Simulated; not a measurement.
**ZrS3: As on a Zr site**

What does As on a Zr site do to the electrons of ZrS3 (P2_1/m host)? The defect is relaxed in a supercell and its densities are compared with the perfect crystal's.

Method: DFT PBE, scalar-relativistic, plane waves, PAW.

## Step 1: Starting point

Symmetry: P2_1/m, No. 11, monoclinic system. Conventional cell: a = 5.178 Å, b = 3.652 Å, c = 9.198 Å, α = 90.00°, β = 97.42°, γ = 90.00°. Zr (site symmetry m) has 8 S at 2.61 to 2.74 Å in its first shell of neighbours. S (site symmetry m) has 1 S at 2.06 Å and 2 Zr at 2.62 Å in its first shell of neighbours. S (site symmetry m) has 4 Zr at 2.61 to 2.74 Å in its first shell of neighbours.

Structure file:

```xyz
64
Lattice="-3.9903 3.6516 -9.1208 -6.3667 3.6516 9.1208 10.3570 7.3032 0.0000" Properties=species:S:1:pos:R:3 pbc="T T T"
Zr   -3.2901    6.3903   -3.1760
Zr   -4.4783    6.3903    5.9448
Zr    0.7002    6.3903    5.9448
Zr    1.8884    6.3903   -3.1760
Zr    0.7002   10.0420    5.9448
Zr    1.8884   10.0420   -3.1760
Zr   -3.2901    2.7387   -3.1760
Zr   -4.4783    2.7387    5.9448
Zr   -0.7002    4.5645   -5.9448
Zr   -1.8884    4.5645    3.1760
Zr   -0.7002    8.2162   -5.9448
Zr   -1.8884    8.2162    3.1760
Zr    3.2901    8.2162    3.1760
Zr    4.4783    8.2162   -5.9448
Zr    3.2901   11.8678    3.1760
Zr    4.4783   11.8678   -5.9448
S     0.3281    6.3903   -7.5164
S    -0.8601    6.3903    1.6044
S     4.3183    6.3903    1.6044
S    -0.8601   10.0420    1.6044
S     4.3183   10.0420    1.6044
S     5.5066   10.0420   -7.5164
S    -6.0386    6.3903    1.6044
S    -0.8601    2.7387    1.6044
S    -4.3183    4.5645   -1.6044
S    -5.5066    4.5645    7.5164
S    -4.3183    8.2162   -1.6044
S     0.8601    4.5645   -1.6044
S    -0.3281    8.2162    7.5164
S     0.8601    8.2162   -1.6044
S     6.0386    8.2162   -1.6044
S     0.8601   11.8678   -1.6044
S    -3.2899    4.5645   -5.0419
S    -4.4781    4.5645    4.0789
S     0.7004    4.5645    4.0789
S    -4.4781    8.2162    4.0789
S     0.7004    8.2162    4.0789
S     1.8886    8.2162   -5.0419
S     0.7004   11.8678    4.0789
S     5.8789    8.2162    4.0789
S    -0.7004    6.3903   -4.0789
S    -1.8886    6.3903    5.0419
S    -0.7004   10.0420   -4.0789
S     4.4781    6.3903   -4.0789
S     3.2899   10.0420    5.0419
S     4.4781   10.0420   -4.0789
S    -0.7004    2.7387   -4.0789
S    -5.8789    6.3903   -4.0789
S    -2.2588    4.5645   -1.6070
S    -3.4470    4.5645    7.5138
S    -2.2588    8.2162   -1.6070
S     2.9197    4.5645   -1.6070
S     1.7315    8.2162    7.5138
S     2.9197    8.2162   -1.6070
S     8.0982    8.2162   -1.6070
S     2.9197   11.8678   -1.6070
S    -1.7315    6.3903   -7.5138
S    -2.9197    6.3903    1.6070
S     2.2588    6.3903    1.6070
S    -2.9197   10.0420    1.6070
S     2.2588   10.0420    1.6070
S     3.4470   10.0420   -7.5138
S    -8.0982    6.3903    1.6070
S    -2.9197    2.7387    1.6070
```

The runs take a perfect supercell of 64 atoms; the defect goes to fractional position (0.790, 0.442, 0.259).

## Step 2: The perfect supercell

Input file input.yaml:

```yaml
crystal:
  lattice:
    - [-3.990267, 3.651625, -9.120816]
    - [-6.366702, 3.651625, 9.120816]
    - [10.356969, 7.303249, 0.0]
  atoms:
    - { symbol: Zr, position: [0.790417, 0.442203, 0.25869] }
    - { symbol: Zr, position: [0.290417, 0.942203, 0.25869] }
    - { symbol: Zr, position: [0.040417, 0.692203, 0.50869] }
    - { symbol: Zr, position: [0.540417, 0.192203, 0.50869] }
    - { symbol: Zr, position: [0.290417, 0.942203, 0.75869] }
    - { symbol: Zr, position: [0.790417, 0.442203, 0.75869] }
    - { symbol: Zr, position: [0.540417, 0.192203, 0.00869] }
    - { symbol: Zr, position: [0.040417, 0.692203, 0.00869] }
    - { symbol: Zr, position: [0.709583, 0.057797, 0.24131] }
    - { symbol: Zr, position: [0.209583, 0.557797, 0.24131] }
    - { symbol: Zr, position: [0.959583, 0.307797, 0.49131] }
    - { symbol: Zr, position: [0.459583, 0.807797, 0.49131] }
    - { symbol: Zr, position: [0.209583, 0.557797, 0.74131] }
    - { symbol: Zr, position: [0.709583, 0.057797, 0.74131] }
    - { symbol: Zr, position: [0.459583, 0.807797, 0.99131] }
    - { symbol: Zr, position: [0.959583, 0.307797, 0.99131] }
    - { symbol: S, position: [0.880981, 0.056887, 0.406066] }
    - { symbol: S, position: [0.380981, 0.556887, 0.406066] }
    - { symbol: S, position: [0.130981, 0.306887, 0.656066] }
    - { symbol: S, position: [0.630981, 0.806887, 0.656066] }
    - { symbol: S, position: [0.380981, 0.556887, 0.906066] }
    - { symbol: S, position: [0.880981, 0.056887, 0.906066] }
    - { symbol: S, position: [0.630981, 0.806887, 0.156066] }
    - { symbol: S, position: [0.130981, 0.306887, 0.156066] }
    - { symbol: S, position: [0.619019, 0.443113, 0.093934] }
    - { symbol: S, position: [0.119019, 0.943113, 0.093934] }
    - { symbol: S, position: [0.869019, 0.693113, 0.343934] }
    - { symbol: S, position: [0.369019, 0.193113, 0.343934] }
    - { symbol: S, position: [0.119019, 0.943113, 0.593934] }
    - { symbol: S, position: [0.619019, 0.443113, 0.593934] }
    - { symbol: S, position: [0.369019, 0.193113, 0.843934] }
    - { symbol: S, position: [0.869019, 0.693113, 0.843934] }
    - { symbol: S, position: [0.779431, 0.226637, 0.121966] }
    - { symbol: S, position: [0.279431, 0.726637, 0.121966] }
    - { symbol: S, position: [0.029431, 0.476637, 0.371966] }
    - { symbol: S, position: [0.529431, 0.976637, 0.371966] }
    - { symbol: S, position: [0.279431, 0.726637, 0.621966] }
    - { symbol: S, position: [0.779431, 0.226637, 0.621966] }
    - { symbol: S, position: [0.529431, 0.976637, 0.871966] }
    - { symbol: S, position: [0.029431, 0.476637, 0.871966] }
    - { symbol: S, position: [0.720569, 0.273363, 0.378034] }
    - { symbol: S, position: [0.220569, 0.773363, 0.378034] }
    - { symbol: S, position: [0.970569, 0.523363, 0.628034] }
    - { symbol: S, position: [0.470569, 0.023363, 0.628034] }
    - { symbol: S, position: [0.220569, 0.773363, 0.878034] }
    - { symbol: S, position: [0.720569, 0.273363, 0.878034] }
    - { symbol: S, position: [0.470569, 0.023363, 0.128034] }
    - { symbol: S, position: [0.970569, 0.523363, 0.128034] }
    - { symbol: S, position: [0.519748, 0.34356, 0.193346] }
    - { symbol: S, position: [0.019748, 0.84356, 0.193346] }
    - { symbol: S, position: [0.769748, 0.59356, 0.443346] }
    - { symbol: S, position: [0.269748, 0.09356, 0.443346] }
    - { symbol: S, position: [0.019748, 0.84356, 0.693346] }
    - { symbol: S, position: [0.519748, 0.34356, 0.693346] }
    - { symbol: S, position: [0.269748, 0.09356, 0.943346] }
    - { symbol: S, position: [0.769748, 0.59356, 0.943346] }
    - { symbol: S, position: [0.980252, 0.15644, 0.306654] }
    - { symbol: S, position: [0.480252, 0.65644, 0.306654] }
    - { symbol: S, position: [0.230252, 0.40644, 0.556654] }
    - { symbol: S, position: [0.730252, 0.90644, 0.556654] }
    - { symbol: S, position: [0.480252, 0.65644, 0.806654] }
    - { symbol: S, position: [0.980252, 0.15644, 0.806654] }
    - { symbol: S, position: [0.730252, 0.90644, 0.056654] }
    - { symbol: S, position: [0.230252, 0.40644, 0.056654] }
basis:
  ecutwfc: 420
  fft_grid_basis: typed
kpoints:
  mp_grid: { grid: [1, 1, 1] }
hamiltonian:
  xc: pbe
  pseudopotentials: { kind: paw }
scf:
  occupations: { method: gaussian, width: 0.05 }
output:
  forces: true
  stress: false
  eigenvalues: true
  bader: false
  write_density: true
  volumetric_format: npy
```

Launch:

```
dft run input.yaml --threads 8 --pin off --max-ram 16384MiB --backend cpu --events-out ev --progress --plain --runs-dir out
```

Output (excerpt; [...] marks lines left out):

```text
Warning: RAYON_NUM_THREADS=8 ignored (pool sized by the plan → 8); use --threads N
[...]
Pseudopotentials: kind: paw
Pseudopotential: Zr, paw, valence charge 12, recommended cutoff 420 eV (normal), Zr.paw
Pseudopotential: S, paw, valence charge 6, recommended cutoff 420 eV (normal), S.paw
Functional definition: PBE
[...]
Crystal: 64 atoms, lattice volume = 1379.788 Å³
Basis set: ecut = 420 eV, 27007 PW (Γ), exchange–correlation on 144×160×180 points (8 copies of the dense FFT grid, shifted against one another)
Bands: 304, of which v1, the nominal top of the filled ones, is band 240 counted from 1 (239 counted from 0)
Symmetry: 16 space group operations
[...]
SCF iter   8: F=-110318.762244 eV  HF=-110318.762244 eV  |F-HF|=1.28e-8  |Δ(HF+E_count)|=   6.74e-7  Δρ=1.32e-6  dr2=5.10e-8  ethr=2.08e-11  ⟨swp⟩=12.0  Hψ=1190  notcnv=0
[...]
SCF converged after 8 iterations
Free energy (F): -110318.762244 eV
[...]
E sigma→0 (E₀):  -110318.762244 eV
Fermi energy:    7.576351 eV
[...]
--- Forces (eV/Å), atoms counted from 1 ---
  atom   1  Zr     0.00076198     0.00045125    -0.01335762
  atom   2  Zr     0.00076198     0.00045125    -0.01335762
  atom   3  Zr     0.00076198     0.00045125    -0.01335762
  atom   4  Zr     0.00076198     0.00045125    -0.01335762
  atom   5  Zr     0.00076198     0.00045125    -0.01335762
  atom   6  Zr     0.00076198     0.00045125    -0.01335762
  atom   7  Zr     0.00076198     0.00045125    -0.01335762
  atom   8  Zr     0.00076198     0.00045125    -0.01335762
[...]
--- Band table (eV) ---
[...]
```

Wall time 6.8 s (8 threads of AMD EPYC 7R43 (Zen 3), shared host); peak memory 1.6 GiB.

## Step 3: Relaxing the defect cell

Atoms within 3.2 Å of the site are nudged at random by about 0.03 Å, and the nearest get small starting moments, so that symmetry and spin can break.

input.yaml, as its differences from that of step 2:

```diff
@@ -6,3 +6,3 @@
   atoms:
-    - { symbol: Zr, position: [0.790417, 0.442203, 0.25869] }
+    - { symbol: As, position: [0.7949744465, 0.4459044388, 0.2586596713], spin: 0.5 }
     - { symbol: Zr, position: [0.290417, 0.942203, 0.25869] }
@@ -30,5 +30,5 @@
     - { symbol: S, position: [0.130981, 0.306887, 0.156066] }
-    - { symbol: S, position: [0.619019, 0.443113, 0.093934] }
+    - { symbol: S, position: [0.6174876084, 0.4373853962, 0.0929421297], spin: 0.5 }
     - { symbol: S, position: [0.119019, 0.943113, 0.093934] }
-    - { symbol: S, position: [0.869019, 0.693113, 0.343934] }
+    - { symbol: S, position: [0.8730534543, 0.695710123, 0.3430869491], spin: 0.5 }
     - { symbol: S, position: [0.369019, 0.193113, 0.343934] }
@@ -38,5 +38,5 @@
     - { symbol: S, position: [0.869019, 0.693113, 0.843934] }
-    - { symbol: S, position: [0.779431, 0.226637, 0.121966] }
+    - { symbol: S, position: [0.7792468724, 0.2256636374, 0.1194899105], spin: 0.5 }
     - { symbol: S, position: [0.279431, 0.726637, 0.121966] }
-    - { symbol: S, position: [0.029431, 0.476637, 0.371966] }
+    - { symbol: S, position: [0.0300306458, 0.4820979015, 0.3738442853], spin: 0.5 }
     - { symbol: S, position: [0.529431, 0.976637, 0.371966] }
@@ -46,3 +46,3 @@
     - { symbol: S, position: [0.029431, 0.476637, 0.871966] }
-    - { symbol: S, position: [0.720569, 0.273363, 0.378034] }
+    - { symbol: S, position: [0.7220050792, 0.2744256681, 0.3755276591] }
     - { symbol: S, position: [0.220569, 0.773363, 0.378034] }
@@ -53,6 +53,6 @@
     - { symbol: S, position: [0.470569, 0.023363, 0.128034] }
-    - { symbol: S, position: [0.970569, 0.523363, 0.128034] }
-    - { symbol: S, position: [0.519748, 0.34356, 0.193346] }
+    - { symbol: S, position: [0.9717512034, 0.5256342721, 0.1244895564] }
+    - { symbol: S, position: [0.5168935204, 0.341755133, 0.1947187829], spin: 0.5 }
     - { symbol: S, position: [0.019748, 0.84356, 0.193346] }
-    - { symbol: S, position: [0.769748, 0.59356, 0.443346] }
+    - { symbol: S, position: [0.7684446492, 0.5920644459, 0.4421865202], spin: 0.5 }
     - { symbol: S, position: [0.269748, 0.09356, 0.443346] }
@@ -70,2 +70,4 @@
     - { symbol: S, position: [0.230252, 0.40644, 0.056654] }
+magnetization:
+  spin_polarized: true
 basis:
@@ -83,5 +85,10 @@
   stress: false
-  eigenvalues: true
+  eigenvalues: false
   bader: false
-  write_density: true
+  write_density: false
   volumetric_format: npy
+  populations: true
+relax:
+  adjacent_minimum: "off"
+  max_steps: 30
+  f_tol: 0.05
```

Launch:

```
dft run input.yaml --threads 8 --pin off --max-ram 16384MiB --backend cpu --events-out ev --progress --plain --runs-dir out
```

Output:

```text
settings of this run that can trade accuracy for cost: output.eigenvalues: false. Do not mix this run's numbers with those of runs without the same settings; the input reference describes each key
Warning: RAYON_NUM_THREADS=8 ignored (pool sized by the plan → 8); use --threads N
Engine: dft, x86_64-unknown-linux-gnu
[... 1 set-up line as earlier in the session ...]
Pseudopotential: As, paw, valence charge 15, recommended cutoff 420 eV (normal), As.paw
[... 3 set-up lines as earlier in the session ...]
  parameter kappa = 0.804
  parameter beta = 0.06672455060314922
  exchange = pbe_x(kappa = kappa, mu = beta*pi^2/3)
  correlation = pbe_c(beta = beta)
Crystal: 64 atoms, lattice volume = 1379.788 Å³
Basis set: ecut = 420 eV, 27007 PW (Γ), exchange–correlation on 144×160×180 points (8 copies of the dense FFT grid, shifted against one another)
Bands: 308, of which v1, the nominal top of the filled ones, is band 242 counted from 1 (241 counted from 0)
Symmetry: 1 space group operations
Space group: P1 (ITA 1), of the structure as read, at distance tolerance 1.1e-4 Å
Magnetic group: BNS 1.1 (UNI 1), of the structure as read, at distance tolerance 1.1e-4 Å
k-points: 1
Non-local potential: As, projectors of the file, l = 0: 2, l = 1: 2, l = 2: 3, l = 3: 1
Non-local potential: Zr, projectors of the file, l = 0: 3, l = 1: 2, l = 2: 2, l = 3: 2
Non-local potential: S, projectors of the file, l = 0: 2, l = 1: 2, l = 2: 2
PAW form: soft (Blöchl's): semilocal exchange-correlation on the pseudo side does not see the compensation charge
PAW one-centre angular grid: As, 590 points (default); XC on 64 Gauss nodes
PAW one-centre angular grid: Zr, 590 points (default); XC on 64 Gauss nodes
PAW one-centre angular grid: S, 110 points (default); XC on 64 Gauss nodes
Initial density: superposition of atomic densities (chi_scale 0.1, normalization cell, long waves kept (reshape's long-wave potential 0.52 eV rms))
Starting moments: Σ|m| = 3.5 μB on 7 of 64 sites
Initial wavefunctions: pseudopotential atomic-orbital guess
Functional: x = pbe(κ = 0.804, μ = 0.2195149727645171), c = pbe(β = 0.06672455060314922)
SCF iter   1: F=—  HF=-111018.910764 eV  |F-HF|=—  |Δ(HF+E_count)|=         —  Δρ=2.91e-2 (↑2.91e-2 ↓2.77e-2)  dr2=2.92e2  dr2_m=1.55e-1  M=1.191 μB ∫|m|=1.780 μB  β_m=0.30  ethr=3.10e-3  ⟨swp⟩=6.0  Hψ=2388  notcnv=0  defer=16
Mixer restart at iter 1: flushing history
preconditioner: auto → Resta (q_TF=auto, 2.290 Å⁻¹)  ε∞=6.4  [insulator: Δε(μ)=0.061 eV  Ē_g=8.059 eV  σ=0.050 eV  W_gap=0.61  n_scr=284 (ndim 8)  ℏωp=18.8 eV  f_vac=0.008  D(μ)=25.33/eV (n_scr^D=138)  ε∞_Penn≈6.4]
spin=Collinear: Resta preconditioning applied to the charge; magnetization (m = ρ↑ − ρ↓) channel mixes plain (no charge-response kernel on spin).
SCF iter   2: F=—  HF=-110991.957921 eV  |F-HF|=—  |Δ(HF+E_count)|=    2.70e1  Δρ=1.60e-2 (↑1.60e-2 ↓1.55e-2)  dr2=5.22e1  dr2_m=9.62e-2  M=0.944 μB ∫|m|=1.426 μB  β_m=0.39  ethr=3.10e-3  ⟨swp⟩=3.0  Hψ=1202  notcnv=0  defer=112
SCF iter   3: F=—  HF=-110985.158121 eV  |F-HF|=—  |Δ(HF+E_count)|=    6.80e0  Δρ=8.28e-3 (↑8.28e-3 ↓8.23e-3)  dr2=8.13e0  dr2_m=3.07e-2  M=1.000 μB ∫|m|=1.282 μB  β_m=0.53  ethr=3.10e-3  ⟨swp⟩=3.0  Hψ=997  notcnv=0  defer=116
SCF iter   4: F=—  HF=-110984.475524 eV  |F-HF|=—  |Δ(HF+E_count)|=   6.83e-1  Δρ=3.07e-3 (↑2.64e-3 ↓3.07e-3)  dr2=5.62e-1  dr2_m=5.71e-3  M=0.999 μB ∫|m|=1.174 μB  β_m=0.66  ethr=1.68e-3  ⟨swp⟩=3.0  Hψ=946  notcnv=0  defer=116
SCF iter   5: F=—  HF=-110984.684174 eV  |F-HF|=—  |Δ(HF+E_count)|=   2.09e-1  Δρ=1.26e-3 (↑9.44e-4 ↓1.26e-3)  dr2=1.38e-1  dr2_m=1.97e-3  M=0.986 μB ∫|m|=1.130 μB  β_m=0.74  ethr=1.16e-4  ⟨swp⟩=3.0  Hψ=1001  notcnv=0  defer=116
SCF iter   6: F=—  HF=-110984.701472 eV  |F-HF|=—  |Δ(HF+E_count)|=         —  Δρ=3.80e-4 (↑3.80e-4 ↓3.57e-4)  dr2=1.51e-2  dr2_m=9.72e-5  M=0.986 μB ∫|m|=1.115 μB  β_m=0.74  ethr=2.87e-5  ⟨swp⟩=2.5  Hψ=974  notcnv=0  defer=116
[... 150 lines left out ...]
    - { symbol: S, position: [0.7206691618891177, 0.2711433222845253, 0.37622600162065695] }
    - { symbol: S, position: [0.22246740334840576, 0.7751378380306073, 0.378302544855355] }
    - { symbol: S, position: [0.9688886631179752, 0.5255425360949584, 0.6270234836381962] }
    - { symbol: S, position: [0.47005653418934834, 0.024657675850756594, 0.6280013243354654] }
    - { symbol: S, position: [0.21904728507330856, 0.7736571484740242, 0.8785680323506418] }
    - { symbol: S, position: [0.7182754732056159, 0.2750169059180866, 0.8796444179298273] }
    - { symbol: S, position: [0.46931808456971863, 0.02246185084986116, 0.1281904185309637] }
    - { symbol: S, position: [0.9727656777588738, 0.5229737960667376, 0.13009703734942607] }
    - { symbol: S, position: [0.46890670903337806, 0.32535571374440964, 0.16755951502450273] }
    - { symbol: S, position: [0.01812115281890936, 0.8392375675127982, 0.19261858826288514] }
    - { symbol: S, position: [0.7787989146155465, 0.5918820166153335, 0.42195537836580627] }
    - { symbol: S, position: [0.26893464123775124, 0.09201062228353224, 0.4413048094430965] }
    - { symbol: S, position: [0.017786385976127028, 0.8431072697909281, 0.6897252084761343] }
    - { symbol: S, position: [0.518956108552439, 0.34363325470065553, 0.6915006670164096] }
    - { symbol: S, position: [0.25873664128040763, 0.08312946691665961, 0.9350708146861466] }
    - { symbol: S, position: [0.7687160790073607, 0.5918072568466768, 0.9438664417399427] }
    - { symbol: S, position: [0.9803817297744395, 0.15590015754690073, 0.30819608996113085] }
    - { symbol: S, position: [0.4838272703860634, 0.6583390660814169, 0.3081310169207857] }
    - { symbol: S, position: [0.22935457955809302, 0.4069393507587729, 0.5561681300141229] }
    - { symbol: S, position: [0.7309856861718411, 0.9099508598957917, 0.5584898725776319] }
    - { symbol: S, position: [0.47909817159905377, 0.6564189396658423, 0.8061831164782095] }
    - { symbol: S, position: [0.9795097811629772, 0.1569366824658796, 0.8058660085785592] }
    - { symbol: S, position: [0.7302928500792908, 0.9072493228252729, 0.05687958768890139] }
    - { symbol: S, position: [0.23081065696644593, 0.4074962206129349, 0.05608575329446938] }
--- Löwdin populations: 64 sites ---
  site symbol       q [e]    m [muB]
     0     As     14.4481     0.0421
     1     Zr     11.2829    -0.0005
     2     Zr     11.2965    -0.0162
     3     Zr     11.2825     0.0002
     4     Zr     11.3084     0.0094
     5     Zr     11.2792    -0.0002
     6     Zr     11.2965    -0.0133
     7     Zr     11.2829    -0.0017
     8     Zr     11.2966     0.0003
     9     Zr     11.3012    -0.0019
    10     Zr     11.2895     0.0004
    11     Zr     11.2851     0.0012
    12     Zr     11.2824     0.0005
    13     Zr     11.2857     0.0045
    14     Zr     11.2836    -0.0009
    15     Zr     11.2942    -0.0009
    16      S      6.0563     0.0077
    17      S      6.0605     0.0017
    18      S      6.0613     0.0012
    19      S      6.0664    -0.0002
    20      S      6.0645     0.0026
    21      S      6.0633     0.0052
    22      S      6.0652     0.0031
    23      S      6.0649     0.0006
    24      S      6.0184     0.1512
    25      S      6.0770     0.0053
    26      S      6.0953     0.1870
    27      S      6.0542     0.0026
    28      S      6.0436     0.0178
    29      S      6.0585     0.0022
    30      S      6.0599     0.0077
    31      S      6.0658     0.0008
    32      S      6.2870     0.0620
    33      S      6.3659     0.0001
    34      S      6.2956     0.0602
    35      S      6.3627     0.0001
    36      S      6.3723     0.0012
    37      S      6.3655     0.0005
    38      S      6.3721     0.0011
    39      S      6.3673     0.0009
    40      S      6.3459     0.0089
    41      S      6.3620     0.0019
    42      S      6.3827    -0.0001
    43      S      6.3649    -0.0000
    44      S      6.3636     0.0004
    45      S      6.3831     0.0002
    46      S      6.3651     0.0022
    47      S      6.3323     0.0115
    48      S      6.1039     0.1692
    49      S      6.0626     0.0042
    50      S      6.0284     0.1814
    51      S      6.0852     0.0040
    52      S      6.0705     0.0088
    53      S      6.0753     0.0011
    54      S      6.0539     0.0163
    55      S      6.0683     0.0019
    56      S      6.0769     0.0009
    57      S      6.0675     0.0028
    58      S      6.0734     0.0069
    59      S      6.0616     0.0003
    60      S      6.0755     0.0027
    61      S      6.0680     0.0011
    62      S      6.0729     0.0042
    63      S      6.0546     0.0118
  spilling = 0.007128 (of n_electrons = 483.000000)
settings of this run that can trade accuracy for cost: output.eigenvalues: false. Do not mix this run's numbers with those of runs without the same settings; the input reference describes each key
```

Wall time 2.4 min (8 threads of AMD EPYC 7R43 (Zen 3), shared host); peak memory 2.6 GiB.

```
step  energy from step 1 (eV)  largest force component (eV/Å)
   1                    0.000                           1.299
   2                   -0.109                           0.904
   3                   -0.527                           0.503
   4                   -0.567                           0.903
   5                   -0.638                           0.093
   6                   -0.685                           0.192
   7                   -0.674                           0.742
   8                   -0.716                           0.206
   9                   -0.735                           0.097
  10                   -0.733                           0.126
  11                   -0.741                           0.044
```

[end of part 1 of 4]
